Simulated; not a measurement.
# LaAu2Ge2 (I4/mmm): from the first guess to the electronic structure, part 3 of 3

What volume does LaAu2Ge2 (I4/mmm) take, and is it a metal or an insulator at this level? The pressure is brought towards zero step by step, and the electronic structure follows.

DFT r²SCAN, scalar-relativistic, plane waves, PAW (the target; the first runs use scalar-relativistic PBE). The steps go on from the part before.

## 7. Bands and density of states at the final cell

input.yaml reads:

```yaml
crystal:
  lattice:
    - [-2.2350101811, 2.2350101811, 5.2404779726]
    - [2.2350101811, -2.2350101811, 5.2404779726]
    - [2.2350101811, 2.2350101811, -5.2404779726]
  atoms:
    - { symbol: La, position: [0.0, 0.0, 0.0] }
    - { symbol: Ge, position: [0.6177954228, 0.6177954228, 0.0] }
    - { symbol: Ge, position: [0.3822045772, 0.3822045772, 0.0] }
    - { symbol: Au, position: [0.75, 0.25, 0.5] }
    - { symbol: Au, position: [0.25, 0.75, 0.5] }
basis:
  ecutwfc: 500
  ecutrho_ratio: 4
kpoints:
  mp_grid: { grid: [12, 12, 12] }
  band_path:
    path:
      - [[0.0, 0.0, 0.0], [0.0, 0.0, 0.5], [0.25, 0.25, 0.25], [0.0, 0.5, 0.0], [0.0, 0.0, 0.0], [0.5, 0.5, -0.5], [0.29547338, 0.70452662, -0.29547338]]
      - [[-0.29547338, 0.29547338, 0.29547338], [0.0, 0.0, 0.0]]
      - [[0.0, 0.0, 0.5], [-0.09094676, 0.09094676, 0.5]]
      - [[0.5, 0.5, -0.09094676], [0.5, 0.5, -0.5]]
    npoints: 14
hamiltonian:
  xc: r2scan
scf:
  occupations: { method: gaussian, width: 0.05 }
  n_extra_bands: 23
output:
  forces: true
  stress: true
  eigenvalues: true
  populations: true
  hubbard: { sites: [{ species: La, l: f }] }
  dos: { projected: true, de: 0.02, nscf_kmesh: { grid: [18, 18, 18] } }
  bader: true
```

Command:

```sh
$ dft run input.yaml --threads 2 --pin off --max-ram 5120MiB --backend cpu --events-out ev --progress --plain --runs-dir out
```

Output:

```text
Warning: RAYON_NUM_THREADS=2 ignored (pool sized by the plan → 2); use --threads N
La: projections on atomic orbitals take those of the free atom [Kr 4d10] 4f0 5s2 5p6 5d1 6s2, of charge +0.00 (hamiltonian.pseudopotentials.projection_atoms); the dataset's partial waves leave at most 1.9e-5 of an orbital's norm unspanned inside its sphere
scf.n_extra_bands = 23 over 39 filled bands (N_el = 77.0): the run solves 62 bands
Engine: dft, x86_64-unknown-linux-gnu
Pseudopotentials: kind: paw
Pseudopotential: La, paw, valence charge 11, recommended cutoff 500 eV (meta_gga), La.paw
Pseudopotential: Ge, paw, valence charge 14, recommended cutoff 500 eV (meta_gga), Ge.paw
Pseudopotential: Au, paw, valence charge 19, recommended cutoff 500 eV (meta_gga), Au.paw
Functional definition: r2SCAN
  parameter k0 = 0.174
  parameter k1 = 0.065
  parameter a1 = 4.9479
  exchange = r2scan_x(k0 = k0, k1 = k1, a1 = a1)
  correlation = r2scan_c
Crystal: 5 atoms, lattice volume = 104.710 Å³
Basis set: ecut = 500 eV, 2631 PW (Γ), exchange–correlation on 180×180×180 points (64 copies of the dense FFT grid, shifted against one another)
Bands: 62, of which v1, the nominal top of the filled ones, is band 39 counted from 1 (38 counted from 0)
Symmetry: 16 space group operations
Space group: I4/mmm (ITA 139), of the structure as read, at distance tolerance 4.7e-5 Å
k-points: 163 of 1728
Non-local potential: La, projectors of the file, l = 0: 3, l = 1: 2, l = 2: 2, l = 3: 3
Non-local potential: Ge, projectors of the file, l = 0: 2, l = 1: 2, l = 2: 3, l = 3: 1
Non-local potential: Au, projectors of the file, l = 0: 3, l = 1: 2, l = 2: 2, l = 3: 1
PAW form: soft (Blöchl's): semilocal exchange-correlation on the pseudo side does not see the compensation charge
PAW frozen core: La, regenerated for the run's functional (the file was generated under x = pbe(κ = 0.804, μ = 0.2195149727645171), c = pbe(β = 0.06672455060314922))
PAW frozen core: Ge, regenerated for the run's functional (the file was generated under x = pbe(κ = 0.804, μ = 0.2195149727645171), c = pbe(β = 0.06672455060314922))
PAW frozen core: Au, regenerated for the run's functional (the file was generated under x = pbe(κ = 0.804, μ = 0.2195149727645171), c = pbe(β = 0.06672455060314922))
PAW one-centre angular grid: La, 974 points (default); XC on 160 Gauss nodes
PAW one-centre angular grid: Ge, 590 points (default); XC on 160 Gauss nodes
PAW one-centre angular grid: Au, 590 points (default); XC on 160 Gauss nodes
Initial density: superposition of atomic densities (neutral atoms: chi_scale 0, normalization atom), corrected by the library's trained network
Initial wavefunctions: pseudopotential atomic-orbital guess
Functional: x = r2scan, c = r2scan; τ floored in thin density (d = 2e-4 eV/Å³)
SCF iter   1: F=—  HF=-41200.727145 eV  |F-HF|=—  |Δ(HF+E_count)|=         —  Δρ=1.22e-2  dr2=3.11e-1  dr2_τ=3.01e-2  ethr=1.77e-3  ⟨swp⟩=5.8  Hψ=38353  notcnv=0  defer=382
preconditioner: auto → Kerker (q_TF=auto, 2.592 Å⁻¹)  [metal: Δε(μ)=0.018 eV  Ē_g=18.762 eV  σ=0.050 eV  W_gap=0.20  n_scr=32 (ndim 8)  ℏωp=27.9 eV  f_vac=0.000  D(μ)=1.56/eV (n_scr^D=10)]
SCF iter   2: F=—  HF=-41200.743528 eV  |F-HF|=—  |Δ(HF+E_count)|=   1.64e-2  Δρ=5.17e-3  dr2=8.08e-2  dr2_τ=3.78e-3  ethr=4.04e-4  ⟨swp⟩=2.9  Hψ=17280  notcnv=0  defer=2585
SCF iter   3: F=—  HF=-41200.732293 eV  |F-HF|=—  |Δ(HF+E_count)|=   1.12e-2  Δρ=2.05e-3  dr2=1.10e-2  dr2_τ=2.73e-4  ethr=1.05e-4  ⟨swp⟩=3.2  Hψ=11916  notcnv=0  defer=2580
SCF iter   4: F=—  HF=-41200.731539 eV  |F-HF|=—  |Δ(HF+E_count)|=   7.53e-4  Δρ=7.67e-4  dr2=1.29e-3  dr2_τ=4.51e-5  ethr=1.43e-5  ⟨swp⟩=2.6  Hψ=13835  notcnv=0  defer=2580
SCF iter   5: F=—  HF=-41200.731197 eV  |F-HF|=—  |Δ(HF+E_count)|=   3.42e-4  Δρ=3.58e-4  dr2=2.49e-4  dr2_τ=6.33e-6  ethr=1.68e-6  ⟨swp⟩=2.7  Hψ=14161  notcnv=0  defer=2576
SCF iter   6: F=—  HF=-41200.731197 eV  |F-HF|=—  |Δ(HF+E_count)|=   1.40e-7  Δρ=1.26e-4  dr2=1.50e-5  dr2_τ=1.23e-6  ethr=3.23e-7  ⟨swp⟩=2.0  Hψ=12501  notcnv=0  defer=2576
SCF iter   7: F=—  HF=-41200.731078 eV  |F-HF|=—  |Δ(HF+E_count)|=   1.19e-4  Δρ=3.05e-5  dr2=1.53e-6  dr2_τ=6.04e-8  ethr=1.94e-8  ⟨swp⟩=2.0  Hψ=14891  notcnv=0  defer=2576
SCF iter   8: F=—  HF=-41200.731078 eV  |F-HF|=—  |Δ(HF+E_count)|=   6.30e-7  Δρ=7.47e-6  dr2=2.03e-7  dr2_τ=4.34e-9  ethr=1.99e-9  ⟨swp⟩=2.1  Hψ=12357  notcnv=0  defer=2576
SCF iter   9: F=-41200.731078 eV  HF=-41200.731078 eV  |F-HF|=4.38e-9  |Δ(HF+E_count)|=   1.17e-8  Δρ=3.35e-6  dr2=2.05e-8  dr2_τ=6.40e-10  ethr=1.30e-10  ⟨swp⟩=10.5  Hψ=51662  notcnv=0
SCF 1 converged in 9 iterations: F = -41200.731078 eV  dr2 = 2.05e-8
NSCF: frozen V_eff on 130 k-points
NSCF: frozen V_eff on 480 k-points
SCF converged after 9 iterations
Free energy (F): -41200.731078 eV
Harris-Foulkes:  -41200.731078 eV  (|F-HF|=4.38e-9)
Internal energy: -41200.729145 eV  (E = F + TS)
E sigma→0 (E₀):  -41200.730112 eV
Entropy (-TS):   -0.001933 eV (-0.387 meV/atom)
Fermi energy:    14.872780 eV
--- Per-component energies (eV) ---
  E_band       = -848.479345
  E_kinetic    = 1623.715869
  E_local      = -9831.997646  (includes V_loc(G=0)·N_el)
  E_nonlocal   = 1081.498046
  E_hartree    = 4298.032633
  E_xc         = -708.728616
  E_vxc        = -914.234247  (∫ρ·V_xc dr)
  E_paw        = -28966.537316  (= ΣΔE_a)
  E_vpaw       = -1462.256792  (= ΣTr[D̂ρ^β])
  E_aug_tail   = 0.001463  (compensation charges beyond the density's cutoff)
  E_vtau       = 58.736745  (kinetic-family band-sum trace: ∫τ·v_τ [+ j·A + Jᵃ·Aᵃ] dr)
  E_ewald      = -8694.257911
  E_core_change = -2.455667  (= ΣΔE_core)
  E_smearing   = -0.001933  (= −TS)
  E_closure    = 0.000000  (closes the sum)
  Σ components = -41200.731078   (vs F -41200.731078, Δ=0.00e0)
--- Forces (eV/Å), atoms counted from 1 ---
  atom   1  La    -0.00000000     0.00000000     0.00000000
  atom   2  Ge    -0.00000000     0.00000000    -0.00568514
  atom   3  Ge    -0.00000000     0.00000000     0.00568514
  atom   4  Au    -0.00000000     0.00000000     0.00000000
  atom   5  Au     0.00000000    -0.00000000     0.00000000
  max |Σ_I F_I| component: 3.12e-17 eV/Å
--- Stress (GPa, compression-positive) ---
       -0.006076       0.000000       0.000000
        0.000000      -0.006076      -0.000000
        0.000000       0.000000       0.019397
  P = ⅓ Tr σ = 0.0024 GPa (0.024 kbar)
--- Band table (eV; the first three rows and the last of 163) ---
  k-point 0: bands = ["-93.5352", "-93.5332", "-44.3962", "-44.3962", "-44.3874", "-44.3802", "-44.3580", "-44.3580", "-19.3799", "-10.6186", "-10.5315", "-10.5315", "-10.4564", "-10.4490", "-10.4473", "-10.4402", "-10.4402", "-10.4338", "-10.3901", "-2.7051", "-2.6041", "-2.6041", "2.9098", "5.7798", "7.6988", "8.6248", "8.7155", "8.7155", "9.9853", "9.9853", "10.1567", "10.6441", "10.6748", "10.8554", "11.4787", "12.8475", "12.8475", "14.2147", "15.1736", "15.1736", "15.3465", "16.8249", "16.8878", "16.9400", "16.9400", "17.3949", "17.4116", "17.4476", "17.4476", "17.9123", "18.3828", "19.7109", "19.9969", "19.9969", "23.0599", "23.6555", "23.6555", "24.2166", "24.2166", "24.2800", "24.7475", "25.9094"]
  k-point 1: bands = ["-93.5351", "-93.5332", "-44.3965", "-44.3935", "-44.3872", "-44.3805", "-44.3609", "-44.3578", "-19.3786", "-10.6186", "-10.5317", "-10.5316", "-10.4563", "-10.4491", "-10.4471", "-10.4405", "-10.4403", "-10.4339", "-10.3899", "-2.7027", "-2.6247", "-2.6140", "3.0238", "5.8034", "7.7867", "8.5563", "8.7719", "8.7818", "9.7771", "9.9649", "10.1297", "10.5726", "10.8242", "10.8278", "11.1211", "12.6312", "12.9803", "13.9665", "14.7062", "15.5463", "15.9094", "16.8280", "16.8916", "16.9287", "16.9319", "17.0606", "17.5094", "17.5439", "17.6865", "18.3870", "18.6716", "18.8765", "20.0635", "21.0299", "22.3646", "22.4597", "23.3511", "24.2888", "24.3791", "24.4461", "25.3555", "26.4742"]
  k-point 2: bands = ["-93.5349", "-93.5334", "-44.3972", "-44.3865", "-44.3859", "-44.3811", "-44.3686", "-44.3572", "-19.3754", "-10.6186", "-10.5324", "-10.5319", "-10.4561", "-10.4491", "-10.4465", "-10.4411", "-10.4403", "-10.4343", "-10.3896", "-2.6962", "-2.6733", "-2.6408", "3.3230", "5.8660", "7.9050", "8.5077", "8.9472", "8.9707", "9.4724", "9.7580", "10.0962", "10.3891", "10.4004", "10.7221", "10.9856", "12.4350", "13.2548", "13.6198", "14.0764", "16.1463", "16.6034", "16.8351", "16.8931", "16.8944", "16.9043", "16.9556", "17.7311", "17.7547", "17.8200", "18.1607", "18.4148", "20.3163", "20.6237", "20.7046", "20.8199", "22.7111", "22.7894", "24.4945", "24.7009", "24.9995", "25.3062", "27.1759"]
  k-point 162: bands = ["-93.5352", "-93.5332", "-44.3963", "-44.3963", "-44.3874", "-44.3802", "-44.3580", "-44.3580", "-19.3785", "-10.6190", "-10.5326", "-10.5326", "-10.4596", "-10.4460", "-10.4443", "-10.4391", "-10.4391", "-10.4368", "-10.3894", "-2.7799", "-2.5994", "-2.5994", "3.9379", "4.3784", "8.1297", "8.6239", "8.6239", "8.6370", "9.3131", "9.8098", "9.8515", "9.8515", "10.6441", "11.4786", "12.9378", "12.9378", "14.2001", "14.5887", "15.6893", "16.4876", "16.6496", "16.6496", "16.8732", "17.0767", "17.0946", "17.0946", "17.1831", "17.4139", "17.4139", "17.6916", "18.0372", "18.7208", "18.7208", "18.7395", "20.3015", "20.3015", "20.5682", "22.1870", "27.1453", "28.3705", "28.4431", "28.5247"]
--- Löwdin populations: 5 sites ---
  site symbol       q [e]
     0     La     10.7409
     1     Ge     14.5483
     2     Ge     14.5483
     3     Au     18.4072
     4     Au     18.4072
  spilling = 0.004518 (of n_electrons = 77.000000)
--- Bader charges: 5 sites ---
  site symbol  charge [e]  shift [e]
     0     La      1.6227     0.0000
     1     Ge     -0.1073     0.0010
     2     Ge     -0.1073     0.0010
     3     Au     -0.7041     0.0010
     4     Au     -0.7041     0.0010
  estimated error of the sums over rays = 7.3e-4 e
--- Occupation matrices: 1 shell (Löwdin-built; ε = 2.00e-2, provisional) ---
  La0 f_4F: site group D4h (4/mmm)
  La0 f_4F -      Tr n = 0.0955  λ = 0.007 0.007 0.011 0.015 0.017 0.017 0.022  [7× z3 0.14 Eu(0.57)]
  Tr n, λ and their labels are of the run-group-symmetrised matrices; stabiliser: 32 of 32 elements of G0×{1,Θ} (closed), max defect 5.0e-17 at τ = 4.2e-3
```

Wall time 3.1 min (2 threads of Intel Xeon at 2.70GHz, shared host); peak memory 2.5 GiB.

Read off: volume 20.942 Å³/atom, pressure 0.00 GPa, a metal on this mesh.

Levels next to the Fermi level at the named points, in eV from the Fermi level:

```tsv
point	filled	empty
Γ	-2.02 -2.02 -0.66	0.30 0.30 0.47
X	-2.66 -2.12 -2.02	1.60 1.61 1.89
P	-2.68 -2.10 -2.10	1.25 1.78 1.78
N	-4.47 -3.00 -1.32	0.24 0.62 1.08
M	-1.94 -0.67 -0.28	0.82 1.61 1.78
S	-1.34 -1.29 -1.22	1.26 1.45 1.48
S0	-1.34 -1.29 -1.22	1.26 1.45 1.48
R	-2.33 -2.13 -1.70	1.61 1.64 1.87
G	-2.33 -2.13 -1.70	1.61 1.64 1.87
```

Bands that cross the Fermi level on the path (counted from 0), with the number of crossings: 37: 6, 38: 7.

Counts of states by energy window, in eV from the Fermi level:

```tsv
from	to	total	Au 5d	La 4f	Ge 4p	La 5d
-7	-6	4.34	2.75	0.01	0.93	0.12
-6	-5	8.93	7.38	0.02	0.94	0.23
-5	-4	7.11	6.15	0.02	0.48	0.13
-4	-3	1.32	0.64	0.01	0.39	0.06
-3	-2	2.50	0.86	0.02	0.84	0.25
-2	-1	2.94	0.57	0.04	1.33	0.63
-1	0	1.67	0.23	0.07	0.62	0.48
0	1	1.37	0.13	0.20	0.41	0.37
1	2	7.67	0.14	5.40	0.42	0.98
2	3	10.57	0.15	7.70	0.42	1.52
3	4	4.46	0.13	0.32	0.77	2.40
4	5	3.43	0.08	0.10	0.99	1.29
5	6	2.27	0.05	0.03	0.76	0.49
```

The projection uses the shells of the potentials' files: it has no valence p orbitals on La, Au, so such weight is missing from the shares.

## 8. Results

This closing draws on all 3 parts. Changes of volume or cell count from the first structure of part 1.

| quantity | value |
| --- | --- |
| space group | I4/mmm (No. 139) |
| conventional cell | a = 4.470 Å, b = 4.470 Å, c = 10.481 Å, α = 90.00°, β = 90.00°, γ = 90.00° |
| volume | 20.942 Å³/atom |
| pressure | 0.00 GPa |
| gap | none (metal) |
| states at the Fermi level | 1.4 per eV per cell |
| Bader charges | La +1.62; Ge -0.11; Au -0.70 e |

In words: Over the 4 runs shown the cell moved from 20.43 to 20.94 Å³/atom, a change of +2.5 %, where the pressure is zero within 0.01 GPa. r²SCAN puts the volume about 2 % below the PBE estimate, which also had a coarser mesh. It comes out metallic; the largest share of the states at the Fermi level is Ge 4p (39 % of the projected weight, then La 5d with 30 %). The Bader partition leaves La most positive, at +1.62 e. Against the measured lattice constant a of LaAu2Ge2, 4.422 Å (300 K; powder; “Magnetocrystalline anisotropy in RAu2Ge2 (R = La, Ce and Pr) single crystals”, 2009, arxiv:0910.5310), the calculated 4.470 Å is off by +1.1 %. The calculation is for 0 K without zero-point motion. Against the measured lattice constant c of LaAu2Ge2, 10.45 Å (300 K; powder; “Magnetocrystalline anisotropy in RAu2Ge2 (R = La, Ce and Pr) single crystals”, 2009, arxiv:0910.5310), the calculated 10.481 Å is off by +0.3 %. Spin–orbit coupling is left out, though the cell holds Au; in elements this heavy it can shift levels and gaps by tenths of an eV.
